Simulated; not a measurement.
# LiAsH (quartet): SPW92, PBE, r2SCAN, PBE0, B3LYP, wB97M-V, HSE06 over vertical spin and charge gaps, 6-31G, part 2 of 3

Gaussian basis; 6-31G, all electrons in the functionals.

## (16) PBE0, charge 0, sextet

File in.yaml:

```yaml
crystal:
  periodic: [false, false, false]
  atoms:
    - {symbol: As, position_ang: [0.000000, 0.000000, 0.670533]}
    - {symbol: Li, position_ang: [0.000000, 0.000000, -2.880267]}
    - {symbol: H, position_ang: [0.000000, 0.000000, 2.209733]}
basis:
  gaussian: {orbitals: 6-31G}
magnetization: {spin_polarized: true, initial_magnetization: 5}
hamiltonian: {xc: {name: PBE0}}
output: {forces: true, orbitals: {seedname: orbitals}}
```

Started as:

```sh
$ dft run in.yaml --threads 1 --pin off --events-out ev --progress --plain --max-ram 2393MiB
```

What it wrote:

```text
Functional definition: PBE0
  name "PBE0"
  cite "Adamo & Barone, J. Chem. Phys. 110, 6158 (1999) doi:10.1063/1.478522"
  cite "Perdew, Burke & Ernzerhof, Phys. Rev. Lett. 77, 3865 (1996) doi:10.1103/PhysRevLett.77.3865"
  parent pbe
  parameter a = 0.25
  parameter kappa = 0.804
  parameter beta = 0.06672455060314922
  exchange = (1 - a)*pbe_x(kappa = kappa, mu = beta*pi^2/3) + a*exact_x
  correlation = pbe_c(beta = beta)
408 factors; integrals over basis functions are off by at most 3.7e-4 eV
mean field evaluation 1: about -61035.3169 eV, gradient 3.0e0 eV
mean field evaluation 2: about -61035.3995 eV, gradient 2.3e0 eV
mean field evaluation 4: about -61035.4243 eV, gradient 4.4e-1 eV
mean field evaluation 8: about -61035.4517 eV, gradient 3.3e-2 eV
mean field evaluation 16: about -61034.8139 eV, gradient 2.8e0 eV
mean field -61035.45169892 eV, -2243.0114786201 hartree, gradient 4.1e-5 eV, S^2 8.751114; 1 other end points of the search recorded, 0 dependent functions left out
the calculation of the forces begins
reference -61035.45172955 eV, -2243.0114797459 hartree; 21, 16 occupied and 19, 24 virtual orbitals, 408 factors
Total energy: -61035.45172955 eV, -2243.0114797459 hartree
Atom 0 at     0.000000     0.000000     0.670533 Å, force    -0.000000     0.000000    -7.025364 eV/Å
Atom 1 at     0.000000     0.000000    -2.880267 Å, force    -0.000000    -0.000000    -0.149949 eV/Å
Atom 2 at     0.000000     0.000000     2.209733 Å, force     0.000000    -0.000000     7.175313 eV/Å
Dipole moment:     0.000000    -0.000000     1.142836 e Å
```

Wall time 1.9 s (1 thread of Arm Neoverse V1, shared host).

From the report: ⟨S²⟩ of the determinant 8.751 (pure sextet: 8.75).

From charge 0, quartet: +641.2 kJ/mol.

## (17) PBE0, charge 1, triplet

Changes to in.yaml since step 16:

```diff
@@ -8,3 +8,4 @@
   gaussian: {orbitals: 6-31G}
-magnetization: {spin_polarized: true, initial_magnetization: 5}
+total_charge: 1
+magnetization: {spin_polarized: true, initial_magnetization: 2}
 hamiltonian: {xc: {name: PBE0}}
```

Same command.

What it wrote:

```text
Functional definition: PBE0
  name "PBE0"
  cite "Adamo & Barone, J. Chem. Phys. 110, 6158 (1999) doi:10.1063/1.478522"
  cite "Perdew, Burke & Ernzerhof, Phys. Rev. Lett. 77, 3865 (1996) doi:10.1103/PhysRevLett.77.3865"
  parent pbe
  parameter a = 0.25
  parameter kappa = 0.804
  parameter beta = 0.06672455060314922
  exchange = (1 - a)*pbe_x(kappa = kappa, mu = beta*pi^2/3) + a*exact_x
  correlation = pbe_c(beta = beta)
408 factors; integrals over basis functions are off by at most 3.7e-4 eV
mean field evaluation 1: about -61035.8098 eV, gradient 1.1e1 eV
mean field evaluation 2: about -61036.5828 eV, gradient 1.0e1 eV
mean field evaluation 4: about -61036.8295 eV, gradient 1.4e-1 eV
mean field evaluation 8: about -61036.8327 eV, gradient 3.4e-3 eV
mean field -61036.83271544 eV, -2243.0622300414 hartree, gradient 2.6e-5 eV, S^2 2.004942; 0 other end points of the search recorded, 0 dependent functions left out
the calculation of the forces begins
reference -61036.83275670 eV, -2243.0622315577 hartree; 19, 17 occupied and 21, 23 virtual orbitals, 408 factors
Total energy: -61036.83275670 eV, -2243.0622315577 hartree
Atom 0 at     0.000000     0.000000     0.670533 Å, force     0.000000     0.000000    -0.077976 eV/Å
Atom 1 at     0.000000     0.000000    -2.880267 Å, force    -0.000000    -0.000000     0.270667 eV/Å
Atom 2 at     0.000000     0.000000     2.209733 Å, force    -0.000000    -0.000000    -0.192691 eV/Å
Dipole moment:     0.000000    -0.000000    -2.831032 e Å
```

It took 1.8 s on 1 thread of Arm Neoverse V1, shared host.

From the report: ⟨S²⟩ of the determinant 2.005 (pure triplet: 2.00).

From charge 0, quartet: +507.9 kJ/mol.

## (18) PBE0, charge 1, quintet

Changes to in.yaml since step 17:

```diff
@@ -9,3 +9,3 @@
 total_charge: 1
-magnetization: {spin_polarized: true, initial_magnetization: 2}
+magnetization: {spin_polarized: true, initial_magnetization: 4}
 hamiltonian: {xc: {name: PBE0}}
```

Launched as before.

What it wrote:

```text
Functional definition: PBE0
  name "PBE0"
  cite "Adamo & Barone, J. Chem. Phys. 110, 6158 (1999) doi:10.1063/1.478522"
  cite "Perdew, Burke & Ernzerhof, Phys. Rev. Lett. 77, 3865 (1996) doi:10.1103/PhysRevLett.77.3865"
  parent pbe
  parameter a = 0.25
  parameter kappa = 0.804
  parameter beta = 0.06672455060314922
  exchange = (1 - a)*pbe_x(kappa = kappa, mu = beta*pi^2/3) + a*exact_x
  correlation = pbe_c(beta = beta)
408 factors; integrals over basis functions are off by at most 3.7e-4 eV
mean field evaluation 1: about -61029.9885 eV, gradient 1.0e1 eV
mean field evaluation 2: about -61030.7491 eV, gradient 1.1e1 eV
mean field evaluation 4: about -61031.4282 eV, gradient 3.1e-1 eV
mean field evaluation 8: about -61031.4470 eV, gradient 8.2e-3 eV
mean field evaluation 16: about -61031.4470 eV, gradient 2.2e-5 eV
mean field -61031.44704378 eV, -2242.8643102582 hartree, gradient 2.2e-5 eV, S^2 6.001936; 0 other end points of the search recorded, 0 dependent functions left out
the calculation of the forces begins
reference -61031.44707925 eV, -2242.8643115620 hartree; 20, 16 occupied and 20, 24 virtual orbitals, 408 factors
Total energy: -61031.44707925 eV, -2242.8643115620 hartree
Atom 0 at     0.000000     0.000000     0.670533 Å, force    -0.000000     0.000000    -3.847097 eV/Å
Atom 1 at     0.000000     0.000000    -2.880267 Å, force     0.000000     0.000000    -0.095968 eV/Å
Atom 2 at     0.000000     0.000000     2.209733 Å, force     0.000000     0.000000     3.943065 eV/Å
Dipole moment:     0.000000    -0.000000    -1.368935 e Å
```

It took 1.8 s on 1 thread of Arm Neoverse V1, shared host.

From the report: ⟨S²⟩ of the determinant 6.002 (pure quintet: 6.00).

From charge 0, quartet: +1027.6 kJ/mol.

## (19) B3LYP, charge 0, quartet

File in.yaml:

```yaml
crystal:
  periodic: [false, false, false]
  atoms:
    - {symbol: As, position_ang: [0.000000, 0.000000, 0.670533]}
    - {symbol: Li, position_ang: [0.000000, 0.000000, -2.880267]}
    - {symbol: H, position_ang: [0.000000, 0.000000, 2.209733]}
basis:
  gaussian: {orbitals: 6-31G}
magnetization: {spin_polarized: true, initial_magnetization: 3}
hamiltonian: {xc: {name: B3LYP}}
```

Same command.

What it wrote, shortened:

```text
Functional definition: B3LYP
  name "B3LYP"
  cite "Stephens, Devlin, Chabalowski & Frisch, J. Phys. Chem. 98, 11623 (1994) doi:10.1021/j100096a001"
  cite "Becke, Phys. Rev. A 38, 3098 (1988) doi:10.1103/PhysRevA.38.3098"
  cite "Lee, Yang & Parr, Phys. Rev. B 37, 785 (1988) doi:10.1103/PhysRevB.37.785"
  cite "Vosko, Wilk & Nusair, Can. J. Phys. 58, 1200 (1980) doi:10.1139/p80-159"
[...]
408 factors; integrals over basis functions are off by at most 3.7e-4 eV
[...]
mean field -61051.31779046 eV, -2243.5945467300 hartree, gradient 5.4e-5 eV, S^2 3.751844; 0 other end points of the search recorded, 0 dependent functions left out
reference -61051.31800233 eV, -2243.5945545162 hartree; 20, 17 occupied and 20, 23 virtual orbitals, 408 factors
Total energy: -61051.31800233 eV, -2243.5945545162 hartree
```

Wall time 1.7 s (1 thread of Arm Neoverse V1, shared host).

From the report: ⟨S²⟩ of the determinant 3.752 (pure quartet: 3.75).

## (20) B3LYP, charge 0, doublet

Changes to in.yaml since step 19:

```diff
@@ -8,3 +8,3 @@
   gaussian: {orbitals: 6-31G}
-magnetization: {spin_polarized: true, initial_magnetization: 3}
+magnetization: {spin_polarized: true, initial_magnetization: 1}
 hamiltonian: {xc: {name: B3LYP}}
```

Same command.

What it wrote, shortened:

```text
Functional definition: B3LYP
  name "B3LYP"
  cite "Stephens, Devlin, Chabalowski & Frisch, J. Phys. Chem. 98, 11623 (1994) doi:10.1021/j100096a001"
  cite "Becke, Phys. Rev. A 38, 3098 (1988) doi:10.1103/PhysRevA.38.3098"
  cite "Lee, Yang & Parr, Phys. Rev. B 37, 785 (1988) doi:10.1103/PhysRevB.37.785"
  cite "Vosko, Wilk & Nusair, Can. J. Phys. 58, 1200 (1980) doi:10.1139/p80-159"
[...]
408 factors; integrals over basis functions are off by at most 3.7e-4 eV
[...]
mean field -61051.45579518 eV, -2243.5996183098 hartree, gradient 2.5e-5 eV, S^2 1.440161; 17 other end points of the search recorded, 0 dependent functions left out
reference -61051.45600538 eV, -2243.5996260347 hartree; 19, 18 occupied and 21, 22 virtual orbitals, 408 factors
Total energy: -61051.45600538 eV, -2243.5996260347 hartree
```

It took 13 s on 1 thread of Arm Neoverse V1, shared host.

From the report: ⟨S²⟩ of the determinant 1.440 (pure doublet: 0.75). The determinant is far from a pure spin state, so its energy mixes those of several spin states (harmless only where they are near-degenerate, as at dissociation).

From charge 0, quartet: -13.3 kJ/mol.

## (21) B3LYP, charge 0, sextet

Changes to in.yaml since step 20:

```diff
@@ -8,3 +8,3 @@
   gaussian: {orbitals: 6-31G}
-magnetization: {spin_polarized: true, initial_magnetization: 1}
+magnetization: {spin_polarized: true, initial_magnetization: 5}
 hamiltonian: {xc: {name: B3LYP}}
```

The command is unchanged.

What it wrote, shortened:

```text
Functional definition: B3LYP
  name "B3LYP"
  cite "Stephens, Devlin, Chabalowski & Frisch, J. Phys. Chem. 98, 11623 (1994) doi:10.1021/j100096a001"
  cite "Becke, Phys. Rev. A 38, 3098 (1988) doi:10.1103/PhysRevA.38.3098"
  cite "Lee, Yang & Parr, Phys. Rev. B 37, 785 (1988) doi:10.1103/PhysRevB.37.785"
  cite "Vosko, Wilk & Nusair, Can. J. Phys. 58, 1200 (1980) doi:10.1139/p80-159"
[...]
408 factors; integrals over basis functions are off by at most 3.7e-4 eV
[...]
mean field -61044.43496491 eV, -2243.3416075564 hartree, gradient 3.2e-5 eV, S^2 8.751050; 2 other end points of the search recorded, 0 dependent functions left out
reference -61044.43518867 eV, -2243.3416157794 hartree; 21, 16 occupied and 19, 24 virtual orbitals, 408 factors
Total energy: -61044.43518867 eV, -2243.3416157794 hartree
```

It took 1.7 s on 1 thread of Arm Neoverse V1, shared host.

From the report: ⟨S²⟩ of the determinant 8.751 (pure sextet: 8.75).

From charge 0, quartet: +664.1 kJ/mol.

## (22) B3LYP, charge 1, triplet

Changes to in.yaml since step 21:

```diff
@@ -8,3 +8,4 @@
   gaussian: {orbitals: 6-31G}
-magnetization: {spin_polarized: true, initial_magnetization: 5}
+total_charge: 1
+magnetization: {spin_polarized: true, initial_magnetization: 2}
 hamiltonian: {xc: {name: B3LYP}}
```

The command is unchanged.

What it wrote, shortened:

```text
Functional definition: B3LYP
  name "B3LYP"
  cite "Stephens, Devlin, Chabalowski & Frisch, J. Phys. Chem. 98, 11623 (1994) doi:10.1021/j100096a001"
  cite "Becke, Phys. Rev. A 38, 3098 (1988) doi:10.1103/PhysRevA.38.3098"
  cite "Lee, Yang & Parr, Phys. Rev. B 37, 785 (1988) doi:10.1103/PhysRevB.37.785"
  cite "Vosko, Wilk & Nusair, Can. J. Phys. 58, 1200 (1980) doi:10.1139/p80-159"
[...]
408 factors; integrals over basis functions are off by at most 3.7e-4 eV
[...]
mean field -61046.01925162 eV, -2243.3998290190 hartree, gradient 2.8e-5 eV, S^2 2.003418; 0 other end points of the search recorded, 0 dependent functions left out
reference -61046.01949656 eV, -2243.3998380206 hartree; 19, 17 occupied and 21, 23 virtual orbitals, 408 factors
Total energy: -61046.01949656 eV, -2243.3998380206 hartree
```

Run time: 1.4 s. Hardware: 1 thread of Arm Neoverse V1, shared host.

From the report: ⟨S²⟩ of the determinant 2.003 (pure triplet: 2.00).

From charge 0, quartet: +511.2 kJ/mol.

## (23) B3LYP, charge 1, quintet

Changes to in.yaml since step 22:

```diff
@@ -9,3 +9,3 @@
 total_charge: 1
-magnetization: {spin_polarized: true, initial_magnetization: 2}
+magnetization: {spin_polarized: true, initial_magnetization: 4}
 hamiltonian: {xc: {name: B3LYP}}
```

The command is unchanged.

What it wrote, shortened:

```text
Functional definition: B3LYP
  name "B3LYP"
  cite "Stephens, Devlin, Chabalowski & Frisch, J. Phys. Chem. 98, 11623 (1994) doi:10.1021/j100096a001"
  cite "Becke, Phys. Rev. A 38, 3098 (1988) doi:10.1103/PhysRevA.38.3098"
  cite "Lee, Yang & Parr, Phys. Rev. B 37, 785 (1988) doi:10.1103/PhysRevB.37.785"
  cite "Vosko, Wilk & Nusair, Can. J. Phys. 58, 1200 (1980) doi:10.1139/p80-159"
[...]
408 factors; integrals over basis functions are off by at most 3.7e-4 eV
[...]
mean field -61040.47511473 eV, -2243.1960857464 hartree, gradient 1.6e-5 eV, S^2 6.001651; 0 other end points of the search recorded, 0 dependent functions left out
reference -61040.47533291 eV, -2243.1960937641 hartree; 20, 16 occupied and 20, 24 virtual orbitals, 408 factors
Total energy: -61040.47533291 eV, -2243.1960937641 hartree
```

Run time: 1.5 s. Hardware: 1 thread of Arm Neoverse V1, shared host.

From the report: ⟨S²⟩ of the determinant 6.002 (pure quintet: 6.00).

From charge 0, quartet: +1046.2 kJ/mol.

## (24) wB97M-V, charge 0, quartet

Changes to in.yaml since step 23:

```diff
@@ -8,4 +8,4 @@
   gaussian: {orbitals: 6-31G}
-total_charge: 1
-magnetization: {spin_polarized: true, initial_magnetization: 4}
-hamiltonian: {xc: {name: B3LYP}}
+magnetization: {spin_polarized: true, initial_magnetization: 3}
+hamiltonian: {xc: {name: wB97M-V}}
+output: {orbitals: {seedname: orbitals}}
```

The command is unchanged.

What it wrote, shortened:

```text
Functional definition: wB97M-V
  name "wB97M-V"
  cite "Mardirossian & Head-Gordon, J. Chem. Phys. 144, 214110 (2016) doi:10.1063/1.4952647"
  cite "Becke, J. Chem. Phys. 107, 8554 (1997) doi:10.1063/1.475007"
  cite "Vydrov & Van Voorhis, J. Chem. Phys. 133, 244103 (2010) doi:10.1063/1.3521275"
  # Of w^i u^j: cxij and so on, Table III.
[...]
  gx(w, u) = 1 - cx + cx01*u + cx10*w
[...]
408 factors; integrals over basis functions are off by at most 3.7e-4 eV
132 factors; integrals over basis functions are off by at most 6.3e-5 eV
[...]
mean field -61046.11205367 eV, -2243.4032394314 hartree, gradient 6.4e-5 eV, S^2 3.752317; 0 other end points of the search recorded, 0 dependent functions left out
reference -61046.11209107 eV, -2243.4032408058 hartree; 20, 17 occupied and 20, 23 virtual orbitals, 408 factors
Total energy: -61046.11209107 eV, -2243.4032408058 hartree
```

Wall time 7.5 s (1 thread of Arm Neoverse V1, shared host).

From the report: ⟨S²⟩ of the determinant 3.752 (pure quartet: 3.75).

## (25) wB97M-V, charge 0, doublet

Changes to in.yaml since step 24:

```diff
@@ -8,3 +8,3 @@
   gaussian: {orbitals: 6-31G}
-magnetization: {spin_polarized: true, initial_magnetization: 3}
+magnetization: {spin_polarized: true, initial_magnetization: 1}
 hamiltonian: {xc: {name: wB97M-V}}
```

Launched as before.

What it wrote, shortened:

```text
Functional definition: wB97M-V
  name "wB97M-V"
  cite "Mardirossian & Head-Gordon, J. Chem. Phys. 144, 214110 (2016) doi:10.1063/1.4952647"
  cite "Becke, J. Chem. Phys. 107, 8554 (1997) doi:10.1063/1.475007"
  cite "Vydrov & Van Voorhis, J. Chem. Phys. 133, 244103 (2010) doi:10.1063/1.3521275"
  # Of w^i u^j: cxij and so on, Table III.
[...]
  gx(w, u) = 1 - cx + cx01*u + cx10*w
[...]
408 factors; integrals over basis functions are off by at most 3.7e-4 eV
132 factors; integrals over basis functions are off by at most 6.3e-5 eV
[...]
mean field -61046.09582692 eV, -2243.4026431096 hartree, gradient 8.6e-6 eV, S^2 1.603574; 10 other end points of the search recorded, 0 dependent functions left out
reference -61046.09586550 eV, -2243.4026445273 hartree; 19, 18 occupied and 21, 22 virtual orbitals, 408 factors
Total energy: -61046.09586550 eV, -2243.4026445273 hartree
```

It took 52 s on 1 thread of Arm Neoverse V1, shared host.

From the report: ⟨S²⟩ of the determinant 1.604 (pure doublet: 0.75). The determinant is far from a pure spin state, so its energy mixes those of several spin states (harmless only where they are near-degenerate, as at dissociation).

From charge 0, quartet: +1.6 kJ/mol.

## (26) wB97M-V, charge 0, sextet

Changes to in.yaml since step 25:

```diff
@@ -8,4 +8,4 @@
   gaussian: {orbitals: 6-31G}
-magnetization: {spin_polarized: true, initial_magnetization: 1}
+magnetization: {spin_polarized: true, initial_magnetization: 5}
 hamiltonian: {xc: {name: wB97M-V}}
-output: {orbitals: {seedname: orbitals}}
+output: {forces: true, orbitals: {seedname: orbitals}}
```

Same command.

What it wrote:

```text
Functional definition: wB97M-V
  name "wB97M-V"
  cite "Mardirossian & Head-Gordon, J. Chem. Phys. 144, 214110 (2016) doi:10.1063/1.4952647"
  cite "Becke, J. Chem. Phys. 107, 8554 (1997) doi:10.1063/1.475007"
  cite "Vydrov & Van Voorhis, J. Chem. Phys. 133, 244103 (2010) doi:10.1063/1.3521275"
  # Of w^i u^j: cxij and so on, Table III.
  parameter omega = 0.3/bohr
  parameter cx = 0.15
  parameter cx01 = 1.007
  parameter cx10 = 0.259
  parameter css00 = 0.443
  parameter css04 = -1.437
  parameter css10 = -4.535
  parameter css20 = -3.390
  parameter css43 = 4.278
  parameter cos00 = 1.000
  parameter cos10 = 1.358
  parameter cos20 = 2.924
  parameter cos21 = -8.812
  parameter cos60 = -1.390
  parameter cos61 = 9.142
  parameter b = 6.0
  parameter c = 0.01
  gx(w, u) = 1 - cx + cx01*u + cx10*w
  gss(w, u) = css00 + css04*u^4 + css10*w + css20*w^2 + css43*w^4*u^3
  gos(w, u) = cos00 + cos10*w + (cos20 + cos21*u)*w^2 + (cos60 + cos61*u)*w^6
  exchange = spin_sum(e_x_unif_sr(omega)*gx(b97_w, b97_u_x)) + cx*exact_x_sr(omega) + exact_x_lr(omega)
  correlation = spin_sum(e_c_pw_mod_same_spin*gss(b97_w, b97_u_same))
      + integral(e_c_pw_mod_opposite_spin*gos(b97_w_opposite, b97_u_opposite)) + vv10(b, c)
408 factors; integrals over basis functions are off by at most 3.7e-4 eV
132 factors; integrals over basis functions are off by at most 6.3e-5 eV
mean field evaluation 1: about -61038.9118 eV, gradient 4.6e0 eV
mean field evaluation 2: about -61039.1403 eV, gradient 2.8e0 eV
mean field evaluation 4: about -61039.1716 eV, gradient 2.5e-1 eV
mean field evaluation 8: about -61039.1889 eV, gradient 2.8e-2 eV
mean field evaluation 16: about -61039.1889 eV, gradient 6.8e-5 eV
mean field -61039.18893301 eV, -2243.1488194397 hartree, gradient 6.8e-5 eV, S^2 8.750730; 0 other end points of the search recorded, 0 dependent functions left out
the calculation of the forces begins
reference -61039.18897085 eV, -2243.1488208303 hartree; 21, 16 occupied and 19, 24 virtual orbitals, 408 factors
Total energy: -61039.18897085 eV, -2243.1488208303 hartree
Atom 0 at     0.000000     0.000000     0.670533 Å, force     0.000000     0.000000    -7.554421 eV/Å
Atom 1 at     0.000000     0.000000    -2.880267 Å, force    -0.000000    -0.000000    -0.151648 eV/Å
Atom 2 at     0.000000     0.000000     2.209733 Å, force     0.000000     0.000000     7.706070 eV/Å
Dipole moment:     0.000000    -0.000000     0.798899 e Å
```

Run time: 9 s. Hardware: 1 thread of Arm Neoverse V1, shared host.

From the report: ⟨S²⟩ of the determinant 8.751 (pure sextet: 8.75).

From charge 0, quartet: +668.0 kJ/mol.

## (27) wB97M-V, charge 1, triplet

Changes to in.yaml since step 26:

```diff
@@ -8,3 +8,4 @@
   gaussian: {orbitals: 6-31G}
-magnetization: {spin_polarized: true, initial_magnetization: 5}
+total_charge: 1
+magnetization: {spin_polarized: true, initial_magnetization: 2}
 hamiltonian: {xc: {name: wB97M-V}}
```

The command is unchanged.

What it wrote:

```text
Functional definition: wB97M-V
  name "wB97M-V"
  cite "Mardirossian & Head-Gordon, J. Chem. Phys. 144, 214110 (2016) doi:10.1063/1.4952647"
  cite "Becke, J. Chem. Phys. 107, 8554 (1997) doi:10.1063/1.475007"
  cite "Vydrov & Van Voorhis, J. Chem. Phys. 133, 244103 (2010) doi:10.1063/1.3521275"
  # Of w^i u^j: cxij and so on, Table III.
  parameter omega = 0.3/bohr
  parameter cx = 0.15
  parameter cx01 = 1.007
  parameter cx10 = 0.259
  parameter css00 = 0.443
  parameter css04 = -1.437
  parameter css10 = -4.535
  parameter css20 = -3.390
  parameter css43 = 4.278
  parameter cos00 = 1.000
  parameter cos10 = 1.358
  parameter cos20 = 2.924
  parameter cos21 = -8.812
  parameter cos60 = -1.390
  parameter cos61 = 9.142
  parameter b = 6.0
  parameter c = 0.01
  gx(w, u) = 1 - cx + cx01*u + cx10*w
  gss(w, u) = css00 + css04*u^4 + css10*w + css20*w^2 + css43*w^4*u^3
  gos(w, u) = cos00 + cos10*w + (cos20 + cos21*u)*w^2 + (cos60 + cos61*u)*w^6
  exchange = spin_sum(e_x_unif_sr(omega)*gx(b97_w, b97_u_x)) + cx*exact_x_sr(omega) + exact_x_lr(omega)
  correlation = spin_sum(e_c_pw_mod_same_spin*gss(b97_w, b97_u_same))
      + integral(e_c_pw_mod_opposite_spin*gos(b97_w_opposite, b97_u_opposite)) + vv10(b, c)
408 factors; integrals over basis functions are off by at most 3.7e-4 eV
132 factors; integrals over basis functions are off by at most 6.3e-5 eV
mean field evaluation 1: about -61040.5684 eV, gradient 8.8e0 eV
mean field evaluation 2: about -61041.0551 eV, gradient 6.6e0 eV
mean field evaluation 4: about -61041.1151 eV, gradient 5.9e-1 eV
mean field evaluation 8: about -61041.1190 eV, gradient 2.6e-2 eV
mean field evaluation 16: about -61041.1190 eV, gradient 2.0e-5 eV
mean field -61041.11900051 eV, -2243.2197481123 hartree, gradient 2.0e-5 eV, S^2 2.003805; 0 other end points of the search recorded, 0 dependent functions left out
the calculation of the forces begins
reference -61041.11905611 eV, -2243.2197501554 hartree; 19, 17 occupied and 21, 23 virtual orbitals, 408 factors
Total energy: -61041.11905611 eV, -2243.2197501554 hartree
Atom 0 at     0.000000     0.000000     0.670533 Å, force     0.000000     0.000000     0.056081 eV/Å
Atom 1 at     0.000000     0.000000    -2.880267 Å, force    -0.000000    -0.000000     0.272515 eV/Å
Atom 2 at     0.000000     0.000000     2.209733 Å, force    -0.000000    -0.000000    -0.328596 eV/Å
Dipole moment:     0.000000    -0.000000    -2.829305 e Å
```

It took 8 s on 1 thread of Arm Neoverse V1, shared host.

From the report: ⟨S²⟩ of the determinant 2.004 (pure triplet: 2.00).

From charge 0, quartet: +481.8 kJ/mol.

[end of part 2 of 3]
